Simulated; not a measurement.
# Ni3Ge: a relaxation

Aim: relax the cell and atoms of Ni3Ge.

Method: DFT PBE, scalar-relativistic, plane waves, PAW.

### 1 The structure to begin with

The structure is cubic, space group Pm-3m (No. 221). Conventional cell: a = 3.530 Å, b = 3.530 Å, c = 3.530 Å, α = 90.00°, β = 90.00°, γ = 90.00°. Ni (site symmetry 4/mmm) has 8 Ni at 2.50 Å and 4 Ge at 2.50 Å as nearest neighbours. Around Ge (site symmetry m-3m) lie 12 Ni at 2.50 Å.

Structure file:

```cif
data_structure
_symmetry_space_group_name_H-M 'P 1'
_symmetry_Int_Tables_number 1
_cell_length_a 3.5303
_cell_length_b 3.5303
_cell_length_c 3.5303
_cell_angle_alpha 90.000
_cell_angle_beta 90.000
_cell_angle_gamma 90.000
_cell_volume 44.00
loop_
_atom_site_label
_atom_site_type_symbol
_atom_site_fract_x
_atom_site_fract_y
_atom_site_fract_z
_atom_site_occupancy
Ni1 Ni 0.50000 0.00000 0.50000 1
Ni2 Ni 0.00000 0.50000 0.50000 1
Ni3 Ni 0.50000 0.50000 0.00000 1
Ge1 Ge 0.00000 0.00000 0.00000 1
```

Source of the structure: the Materials Project (structure only).

### 2 Quick check of gap, pressure and forces

The input, input.yaml:

```yaml
crystal:
  lattice:
    - [3.5303341067, 0.0, 0.0]
    - [0.0, 3.5303341067, 0.0]
    - [0.0, 0.0, 3.5303341067]
  atoms:
    - { symbol: Ni, position: [0.5, 0.0, 0.5], spin: 2.0 }
    - { symbol: Ni, position: [0.0, 0.5, 0.5], spin: 2.0 }
    - { symbol: Ni, position: [0.5, 0.5, 0.0], spin: 2.0 }
    - { symbol: Ge, position: [0.0, 0.0, 0.0] }
basis:
  ecutwfc: 420
kpoints:
  mp_grid: { grid: [6, 6, 6] }
hamiltonian:
  xc: pbe
scf:
  occupations: { method: gaussian, width: 0.1 }
  lower_state_search: "off"
output:
  forces: true
  stress: true
  eigenvalues: true
  populations: true
magnetization:
  spin_polarized: true
```

The run is started by

```console
$ dft run input.yaml --threads 1 --pin off --max-ram 2560MiB --backend cpu --events-out ev --progress --plain --runs-dir out
```

The program printed, shortened:

```text
[...]
SCF converged after 16 iterations
Magnetization: 0.0000 μB (34.0000 up, 34.0000 down)
Absolute magnetization: 0.0000 μB (∫|ρ↑−ρ↓|, with the PAW one-centre terms)
Spin contamination: 0.0000 ħ² per cell (⟨S²⟩ above its minimum at these occupations)
Per-site moments (μB) at R_I (Å): [(4.652675578596126e-8, 1.0297333145144605), (4.652675645836082e-8, 1.0297333145144605), (4.652675612240644e-8, 1.0297333145144605), (-4.878684592122173e-9, 1.0297333145144605)]
Free energy (F): -21815.242569 eV
[...]
E sigma→0 (E₀):  -21815.238220 eV
Entropy (-TS):   -0.008698 eV (-2.175 meV/atom)
Fermi energy:    18.752732 eV
[...]
--- Forces (eV/Å), atoms counted from 1 ---
  atom   1  Ni    -0.00000000    -0.00000000     0.00000000
  atom   2  Ni     0.00000000    -0.00000000     0.00000000
  atom   3  Ni     0.00000000     0.00000000    -0.00000000
  atom   4  Ge    -0.00000000    -0.00000000     0.00000000
[...]
--- Stress (GPa, compression-positive) ---
        8.486469       0.000000       0.000000
        0.000000       8.486469      -0.000000
        0.000000      -0.000000       8.486469
  P = ⅓ Tr σ = 8.4865 GPa (84.865 kbar)
--- Band table (eV; the first three rows and the last of 40) ---
[...]
--- Löwdin populations: 4 sites ---
  site symbol       q [e]    m [muB]
     0     Ni     17.6273     0.0000
     1     Ni     17.6273     0.0000
     2     Ni     17.6273     0.0000
     3     Ge     14.5083     0.0000
  spilling = 0.008968 (of n_electrons = 68.000000)
```

Wall time 3.8 s (1 thread of Intel Xeon 6975P-C (Granite Rapids), shared host); peak memory 0.41 GiB.

Per atom:

| atom | Löwdin electrons |
| --- | --- |
| Ni1 | 17.63 |
| Ni2 | 17.63 |
| Ni3 | 17.63 |
| Ge4 | 14.51 |

The Löwdin counts miss 0.61 of the 68 electrons, which the atomic orbitals do not span, so they are no charges.

Read-out: pressure 8.5 GPa, largest force 0.00 eV/Å, gap on this mesh none (metal). Stress or forces are large, so a loose relaxation on a coarse mesh comes first.

### 3 Coarse relaxation

The input, input.yaml:

```yaml
crystal:
  lattice:
    - [3.5303341067, 0.0, 0.0]
    - [0.0, 3.5303341067, 0.0]
    - [0.0, 0.0, 3.5303341067]
  atoms:
    - { symbol: Ni, position: [0.5, 0.0, 0.5] }
    - { symbol: Ni, position: [0.0, 0.5, 0.5] }
    - { symbol: Ni, position: [0.5, 0.5, 0.0] }
    - { symbol: Ge, position: [0.0, 0.0, 0.0] }
basis:
  ecutwfc: 420
kpoints:
  mp_grid: { grid: [6, 6, 6] }
hamiltonian:
  xc: pbe
scf:
  occupations: { method: gaussian, width: 0.1 }
output:
  forces: true
  stress: true
  eigenvalues: true
relax:
  adjacent_minimum: "off"
  f_tol: 0.05
  max_steps: 80
  cell: { stress_tol: 0.5 }
```

The run is started by

```console
$ dft run input.yaml --threads 1 --pin off --max-ram 2560MiB --backend cpu --events-out ev --progress --plain --runs-dir out
```

The program printed:

```text
Warning: RAYON_NUM_THREADS=1 ignored (pool sized by the plan → 1); use --threads N
Engine: dft, x86_64-unknown-linux-gnu
Pseudopotentials: kind: paw
Pseudopotential: Ni, paw, valence charge 18, recommended cutoff 420 eV (normal), Ni.paw
Pseudopotential: Ge, paw, valence charge 14, recommended cutoff 420 eV (normal), Ge.paw
Functional definition: PBE
  parameter kappa = 0.804
  parameter beta = 0.06672455060314922
  exchange = pbe_x(kappa = kappa, mu = beta*pi^2/3)
  correlation = pbe_c(beta = beta)
Crystal: 4 atoms, lattice volume = 43.999 Å³
Basis set: ecut = 420 eV, 847 PW (Γ), exchange–correlation on 48×48×48 points (8 copies of the dense FFT grid, shifted against one another)
Bands: 41, of which v1, the nominal top of the filled ones, is band 34 counted from 1 (33 counted from 0)
Symmetry: 48 space group operations
Space group: Pm-3m (ITA 221), of the structure as read, at distance tolerance 3.5e-5 Å
k-points: 20 of 216
Non-local potential: Ni, projectors of the file, l = 0: 3, l = 1: 2, l = 2: 3, l = 3: 1
Non-local potential: Ge, projectors of the file, l = 0: 2, l = 1: 2, l = 2: 3, l = 3: 1
PAW form: soft (Blöchl's): semilocal exchange-correlation on the pseudo side does not see the compensation charge
PAW one-centre angular grid: Ni, 590 points (default); XC on 64 Gauss nodes
PAW one-centre angular grid: Ge, 590 points (default); XC on 64 Gauss nodes
Initial density: superposition of atomic densities (neutral atoms: chi_scale 0, normalization atom), corrected by the library's trained network
Initial wavefunctions: pseudopotential atomic-orbital guess
Functional: x = pbe(κ = 0.804, μ = 0.2195149727645171), c = pbe(β = 0.06672455060314922)
SCF iter   1: F=—  HF=-21815.243985 eV  |F-HF|=—  |Δ(HF+E_count)|=         —  Δρ=4.47e-3  dr2=8.19e-3  ethr=1.77e-3  ⟨swp⟩=5.5  Hψ=2654  notcnv=0  defer=9
preconditioner: auto → Kerker (q_TF=auto, 2.934 Å⁻¹)  [metal: Δε(μ)=0.043 eV  Ē_g=13.254 eV  σ=0.100 eV  W_gap=0.24  n_scr=18 (ndim 8)  ℏωp=37.1 eV  f_vac=0.000  D(μ)=1.76/eV (n_scr^D=18)]
SCF iter   2: F=—  HF=-21815.243295 eV  |F-HF|=—  |Δ(HF+E_count)|=   6.90e-4  Δρ=2.14e-3  dr2=2.77e-3  ethr=1.20e-5  ⟨swp⟩=2.1  Hψ=1580  notcnv=0  defer=9
SCF iter   3: F=—  HF=-21815.242792 eV  |F-HF|=—  |Δ(HF+E_count)|=   5.03e-4  Δρ=1.19e-3  dr2=8.00e-4  ethr=4.07e-6  ⟨swp⟩=2.1  Hψ=897  notcnv=0  defer=9
SCF iter   4: F=—  HF=-21815.242622 eV  |F-HF|=—  |Δ(HF+E_count)|=   1.70e-4  Δρ=2.53e-4  dr2=3.91e-5  ethr=1.18e-6  ⟨swp⟩=2.0  Hψ=1003  notcnv=0  defer=9
SCF iter   5: F=—  HF=-21815.242570 eV  |F-HF|=—  |Δ(HF+E_count)|=   5.25e-5  Δρ=9.32e-5  dr2=2.49e-6  ethr=5.75e-8  ⟨swp⟩=2.0  Hψ=1193  notcnv=0  defer=9
SCF iter   6: F=—  HF=-21815.242570 eV  |F-HF|=—  |Δ(HF+E_count)|=   7.08e-8  Δρ=2.94e-5  dr2=2.14e-7  ethr=3.66e-9  ⟨swp⟩=2.0  Hψ=1267  notcnv=0  defer=9
SCF iter   7: F=-21815.242569 eV  HF=-21815.242569 eV  |F-HF|=3.61e-8  |Δ(HF+E_count)|=   1.95e-7  Δρ=1.18e-5  dr2=6.07e-8  ethr=1.47e-10  ⟨swp⟩=8.2  Hψ=3598  notcnv=0
SCF 1 converged in 7 iterations: F = -21815.242569 eV  dr2 = 6.07e-8
relax step   1: F+E_penalty+E_count = -21815.24256935 eV  Δ(F+E_penalty+E_count) = +0.000e0 eV  max|allowed force component| = 2.432e-28 eV/Å  Δτ_max = 0.0000 Å  P = +8.487 GPa  Ω = 43.999 Å³  (7 SCF iters, dr2 threshold 1.00e-7 eV, accepted)
Crystal: 4 atoms, lattice volume = 44.994 Å³
Basis set: ecut = 420 eV, 895 PW (Γ), exchange–correlation on 48×48×48 points (8 copies of the dense FFT grid, shifted against one another)
Initial density: handed on by an earlier stage of this run
Initial wavefunctions: those handed on with the density
iter 1 solved again at ethr=1.81e-6 eV; its pass at ethr=3.10e-3 eV (dr2=1.23e-3 eV) is discarded
SCF iter   1: F=—  HF=-21815.279872 eV  |F-HF|=—  |Δ(HF+E_count)|=         —  Δρ=1.97e-3  dr2=1.33e-3  ethr=1.81e-6  ⟨swp⟩=2.0  Hψ=3842  notcnv=0
preconditioner: auto → Kerker (q_TF=auto, 2.923 Å⁻¹)  [metal: Δε(μ)=0.051 eV  Ē_g=13.104 eV  σ=0.100 eV  W_gap=0.28  n_scr=18 (ndim 8)  ℏωp=36.7 eV  f_vac=0.000  D(μ)=1.78/eV (n_scr^D=18)]
SCF iter   2: F=—  HF=-21815.279592 eV  |F-HF|=—  |Δ(HF+E_count)|=   2.80e-4  Δρ=8.63e-4  dr2=4.43e-4  ethr=1.81e-6  ⟨swp⟩=1.1  Hψ=823  notcnv=0
SCF iter   3: F=—  HF=-21815.279451 eV  |F-HF|=—  |Δ(HF+E_count)|=   1.41e-4  Δρ=3.07e-4  dr2=8.71e-5  ethr=6.52e-7  ⟨swp⟩=1.9  Hψ=882  notcnv=0
SCF iter   4: F=—  HF=-21815.279350 eV  |F-HF|=—  |Δ(HF+E_count)|=   1.01e-4  Δρ=2.03e-4  dr2=1.90e-5  ethr=1.28e-7  ⟨swp⟩=2.1  Hψ=1169  notcnv=0
SCF iter   5: F=—  HF=-21815.279346 eV  |F-HF|=—  |Δ(HF+E_count)|=   4.33e-6  Δρ=2.43e-5  dr2=3.09e-7  ethr=2.80e-8  ⟨swp⟩=2.0  Hψ=1059  notcnv=0
SCF iter   6: F=-21815.279346 eV  HF=-21815.279346 eV  |F-HF|=5.80e-8  |Δ(HF+E_count)|=   1.25e-7  Δρ=2.07e-5  dr2=1.06e-7  ethr=4.54e-10  ⟨swp⟩=5.0  Hψ=3349  notcnv=0
SCF 2 converged in 6 iterations: F = -21815.279346 eV  dr2 = 1.06e-7
relax step   2: F+E_penalty+E_count = -21815.27934562 eV  Δ(F+E_penalty+E_count) = -3.678e-2 eV  max|allowed force component| = 1.338e-28 eV/Å  Δτ_max = 0.0000 Å  P = +3.603 GPa  Ω = 44.994 Å³  energy of the carried Pulay correction = -4.372e-4 eV  (6 SCF iters, dr2 threshold 4.00e-7 eV, accepted)
Crystal: 4 atoms, lattice volume = 45.758 Å³
iter 1 solved again at ethr=1.08e-6 eV; its pass at ethr=3.10e-3 eV (dr2=7.34e-4 eV) is discarded
SCF iter   1: F=—  HF=-21815.288433 eV  |F-HF|=—  |Δ(HF+E_count)|=         —  Δρ=1.50e-3  dr2=7.73e-4  ethr=1.08e-6  ⟨swp⟩=2.1  Hψ=3699  notcnv=0
preconditioner: auto → Kerker (q_TF=auto, 2.915 Å⁻¹)  [metal: Δε(μ)=0.048 eV  Ē_g=12.980 eV  σ=0.100 eV  W_gap=0.27  n_scr=18 (ndim 8)  ℏωp=36.4 eV  f_vac=0.000  D(μ)=1.81/eV (n_scr^D=18)]
SCF iter   2: F=—  HF=-21815.288274 eV  |F-HF|=—  |Δ(HF+E_count)|=   1.60e-4  Δρ=6.50e-4  dr2=2.60e-4  ethr=1.08e-6  ⟨swp⟩=1.1  Hψ=823  notcnv=0
SCF iter   3: F=—  HF=-21815.288086 eV  |F-HF|=—  |Δ(HF+E_count)|=   1.88e-4  Δρ=2.31e-4  dr2=5.02e-5  ethr=3.82e-7  ⟨swp⟩=1.9  Hψ=884  notcnv=0
SCF iter   4: F=—  HF=-21815.288071 eV  |F-HF|=—  |Δ(HF+E_count)|=   1.48e-5  Δρ=1.56e-4  dr2=1.18e-5  ethr=7.39e-8  ⟨swp⟩=2.0  Hψ=1147  notcnv=0
SCF iter   5: F=—  HF=-21815.288068 eV  |F-HF|=—  |Δ(HF+E_count)|=   2.64e-6  Δρ=1.67e-5  dr2=1.62e-7  ethr=1.73e-8  ⟨swp⟩=2.0  Hψ=1046  notcnv=0
SCF iter   6: F=-21815.288068 eV  HF=-21815.288068 eV  |F-HF|=4.81e-8  |Δ(HF+E_count)|=   1.82e-8  Δρ=1.54e-5  dr2=6.24e-8  ethr=2.38e-10  ⟨swp⟩=5.0  Hψ=3326  notcnv=0
SCF 3 converged in 6 iterations: F = -21815.288068 eV  dr2 = 6.24e-8
relax step   3: F+E_penalty+E_count = -21815.28806809 eV  Δ(F+E_penalty+E_count) = -8.722e-3 eV  max|allowed force component| = 8.868e-29 eV/Å  Δτ_max = 0.0000 Å  P = +0.252 GPa  Ω = 45.758 Å³  energy of the carried Pulay correction = -7.661e-4 eV  (6 SCF iters, dr2 threshold 4.00e-7 eV, accepted)
Initial wavefunctions: pseudopotential atomic-orbital guess (no wavefunctions were taken with the density)
iter 1 solved again at ethr=4.32e-8 eV; its pass at ethr=3.10e-3 eV (dr2=2.94e-5 eV) is discarded
SCF iter   1: F=—  HF=-21815.287735 eV  |F-HF|=—  |Δ(HF+E_count)|=         —  Δρ=1.06e-3  dr2=1.09e-5  ethr=4.32e-8  ⟨swp⟩=3.1  Hψ=5043  notcnv=0
preconditioner: auto → Kerker (q_TF=auto, 2.915 Å⁻¹)  [metal: Δε(μ)=0.047 eV  Ē_g=12.971 eV  σ=0.100 eV  W_gap=0.26  n_scr=18 (ndim 8)  ℏωp=36.4 eV  f_vac=0.000  D(μ)=1.82/eV (n_scr^D=18)]
SCF iter   2: F=—  HF=-21815.288466 eV  |F-HF|=—  |Δ(HF+E_count)|=   7.31e-4  Δρ=5.40e-4  dr2=3.20e-6  ethr=1.61e-8  ⟨swp⟩=1.0  Hψ=820  notcnv=0
SCF iter   3: F=—  HF=-21815.288749 eV  |F-HF|=—  |Δ(HF+E_count)|=   2.83e-4  Δρ=2.91e-5  dr2=2.47e-8  ethr=4.71e-9  ⟨swp⟩=1.0  Hψ=820  notcnv=0
iter 4 did not close the SCF: its close was put off for the readings that it lacked (scf_convergence_deferred on its scf_iter line)
SCF iter   4: F=-21815.288749 eV  HF=-21815.288749 eV  |F-HF|=5.20e-10  |Δ(HF+E_count)|=   6.39e-7  Δρ=3.64e-6  dr2=2.99e-9  ethr=3.64e-11  ⟨swp⟩=2.0  Hψ=1435  notcnv=0
iter 5 did not close the SCF: its close was put off for the readings that it lacked (scf_convergence_deferred on its scf_iter line)
SCF iter   5: F=-21815.288749 eV  HF=-21815.288749 eV  |F-HF|=1.17e-9  |Δ(HF+E_count)|=   1.43e-9  Δρ=1.96e-6  dr2=7.68e-10  ethr=4.40e-12  ⟨swp⟩=2.0  Hψ=1357  notcnv=0
SCF iter   6: F=-21815.288749 eV  HF=-21815.288749 eV  |F-HF|=2.15e-10  |Δ(HF+E_count)|=   1.33e-9  Δρ=7.91e-7  dr2=2.26e-10  ethr=1.13e-12  ⟨swp⟩=2.1  Hψ=2741  notcnv=0
SCF 4 converged in 6 iterations: F = -21815.288749 eV  dr2 = 2.26e-10
relax step   4: F+E_penalty+E_count = -21815.28874946 eV  Δ(F+E_penalty+E_count) = -6.814e-4 eV  max|allowed force component| = 7.317e-29 eV/Å  Δτ_max = 0.0000 Å  P = +0.232 GPa  Ω = 45.758 Å³  stress off target by 2.32e-1 GPa  SCF on the basis re-selected at this cell (its energy is not comparable with the rows above)  (6 SCF iters)
basis re-selected at this cell: Δ(F+E_penalty+E_count) = -6.814e-4 eV, ΔP = -0.020 GPa vs the last step (what re-selecting the basis moved, of the pressure what is left beyond the Pulay correction that the steps carried, after the strain that the cell walked since its last selection, with what the two solves' SCF thresholds leave and, on support functions, any second-order correction that the steps lacked; it is no measure of the basis error at this ecutwfc). This SCF's stress stands 2.32e-1 GPa from its target on what of the cell is left free (relax.cell.stress_tol is 5.00e-1 GPa) and its largest allowed force component is 7.32e-29 eV/Å (relax.f_tol is 5.00e-2 eV/Å): within both
SCF converged after 6 iterations
Free energy (F): -21815.288749 eV
Harris-Foulkes:  -21815.288749 eV  (|F-HF|=2.15e-10)
Internal energy: -21815.279671 eV  (E = F + TS)
E sigma→0 (E₀):  -21815.284210 eV
Entropy (-TS):   -0.009078 eV (-2.270 meV/atom)
Fermi energy:    17.861807 eV
--- Per-component energies (eV) ---
  E_band       = -885.673878
  E_kinetic    = 965.053432
  E_local      = -12398.059222  (includes V_loc(G=0)·N_el)
  E_nonlocal   = 2333.825192
  E_hartree    = 5256.632353
  E_xc         = -331.484602
  E_vxc        = -394.889096  (∫ρ·V_xc dr)
  E_paw        = -6917.932918  (= ΣΔE_a)
  E_vpaw       = -1904.871976  (= ΣTr[D̂ρ^β])
  E_aug_tail   = 0.001671  (compensation charges beyond the density's cutoff)
  E_ewald      = -10723.315576
  E_smearing   = -0.009078  (= −TS)
  E_closure    = -0.000000  (closes the sum)
  Σ components = -21815.288749   (vs F -21815.288749, Δ=0.00e0)
--- Forces (eV/Å), atoms counted from 1 ---
  atom   1  Ni    -0.00000000    -0.00000000     0.00000000
  atom   2  Ni     0.00000000     0.00000000    -0.00000000
  atom   3  Ni     0.00000000    -0.00000000     0.00000000
  atom   4  Ge    -0.00000000    -0.00000000    -0.00000000
  max |Σ_I F_I| component: 1.11e-28 eV/Å
--- Stress (GPa, compression-positive) ---
        0.232091       0.000000      -0.000000
       -0.000000       0.232091       0.000000
       -0.000000       0.000000       0.232091
  P = ⅓ Tr σ = 0.2321 GPa (2.321 kbar)
--- Band table (eV; the first three rows and the last of 20) ---
  k-point 0: bands = ["-85.1871", "-85.1597", "-85.1597", "-45.6549", "-45.6549", "-45.6549", "-45.6117", "-45.6117", "-45.6117", "-45.4675", "-45.4675", "-45.4675", "-6.8217", "-6.8217", "-6.8091", "-6.8091", "-6.8091", "5.5786", "13.1758", "14.2253", "14.2253", "14.6317", "14.6317", "14.6317", "16.4706", "16.4706", "16.4706", "16.9080", "16.9080", "16.9080", "17.2814", "17.2814", "17.5727", "17.8795", "17.8795", "17.8795", "21.4536", "24.4760", "24.4760", "28.0796", "28.0796"]
  k-point 1: bands = ["-85.1855", "-85.1613", "-85.1597", "-45.6511", "-45.6511", "-45.6499", "-45.6131", "-45.6131", "-45.6121", "-45.4733", "-45.4700", "-45.4700", "-6.8207", "-6.8160", "-6.8093", "-6.8093", "-6.8089", "5.8791", "13.0308", "13.7801", "14.4289", "14.5696", "14.5696", "14.7038", "15.9702", "15.9702", "16.2452", "16.3880", "17.1252", "17.1252", "17.2157", "17.2770", "17.4515", "17.8798", "18.5024", "18.5024", "22.0840", "24.4771", "25.5779", "27.2439", "27.2439"]
  k-point 2: bands = ["-85.1813", "-85.1655", "-85.1597", "-45.6418", "-45.6418", "-45.6386", "-45.6171", "-45.6171", "-45.6127", "-45.4861", "-45.4753", "-45.4753", "-6.8188", "-6.8095", "-6.8095", "-6.8084", "-6.8046", "6.6948", "11.3966", "13.9666", "14.3829", "14.3829", "14.8746", "14.9371", "15.7874", "15.7874", "15.9953", "16.1961", "16.8379", "16.8379", "16.8873", "17.0490", "17.3290", "17.8804", "20.0459", "20.0459", "22.2571", "24.4827", "25.0303", "25.0303", "25.6001"]
  k-point 19: bands = ["-85.1687", "-85.1687", "-85.1687", "-45.6764", "-45.6764", "-45.6764", "-45.5994", "-45.5681", "-45.5681", "-45.5681", "-45.4395", "-45.4395", "-6.8204", "-6.8204", "-6.8204", "-6.7880", "-6.7880", "9.0256", "13.9225", "13.9225", "13.9225", "14.1454", "14.1454", "14.1454", "15.7886", "15.7886", "15.7886", "16.5713", "16.5713", "16.5713", "16.7456", "16.7456", "17.3570", "17.6578", "17.6578", "17.6578", "18.4192", "21.8578", "21.8578", "21.8578", "34.6427"]
--- Relaxed structure (3 steps of the walk, 3 accepted, 1 SCFs on fresh bases) ---
  F+E_penalty+E_count = -21815.28874946 eV   max|allowed force component| = 7.317e-29 eV/Å   (the final SCF, on the basis selected at the relaxed cell)
  cell:  # Å, volume = 45.7578 Å³
    - [3.5767475170088483, -1.364200377274292e-34, -3.209883240645393e-35]
    - [3.771612807758337e-34, 3.5767475170088483, 0.0]
    - [-3.209883240645393e-35, -3.209883240645393e-35, 3.5767475170088483]
  atoms:
    - { symbol: Ni, position: [0.49999999999999994, 5.000761199924584e-35, 0.49999999999999994] }
    - { symbol: Ni, position: [-9.54690774529641e-35, 0.49999999999999994, 0.49999999999999994] }
    - { symbol: Ni, position: [0.49999999999999994, 0.49999999999999994, 6.819219818070414e-36] }
    - { symbol: Ge, position: [1.2274595672547937e-34, 2.2730732726934202e-35, -2.273073272681868e-36] }
```

It took 4.9 s on 1 thread of Intel Xeon 6975P-C (Granite Rapids), shared host; peak memory 0.41 GiB.

Relaxation path:

```
step  energy from step 1 (eV/cell)  largest force component (eV/Å)  pressure (GPa)  volume (Å³)
   1                        0.0000                          0.0000            8.49        44.00
   2                       -0.0368                          0.0000            3.60        44.99
   3                       -0.0455                          0.0000            0.25        45.76
   4                       -0.0462                          0.0000            0.23        45.76
```

Step 1 is the start. Step 4 repeats the geometry before it on a plane-wave basis chosen anew for that cell, so its energy need not be comparable with the rows above.

|  | before | after | change |
| --- | --- | --- | --- |
| a (Å) | 3.530 | 3.577 | +1.3 % |
| b (Å) | 3.530 | 3.577 | +1.3 % |
| c (Å) | 3.530 | 3.577 | +1.3 % |
| volume (Å³/atom) | 11.00 | 11.44 | +4.0 % |
| shortest distance (Å) | 2.496 | 2.529 | +1.3 % |
| space group (0.01 Å) | Pm-3m | Pm-3m | same |

Forces and stress were held to the start's 48 operations: a distortion of lower symmetry was not tested.

(Continued in part 2 of 2.)
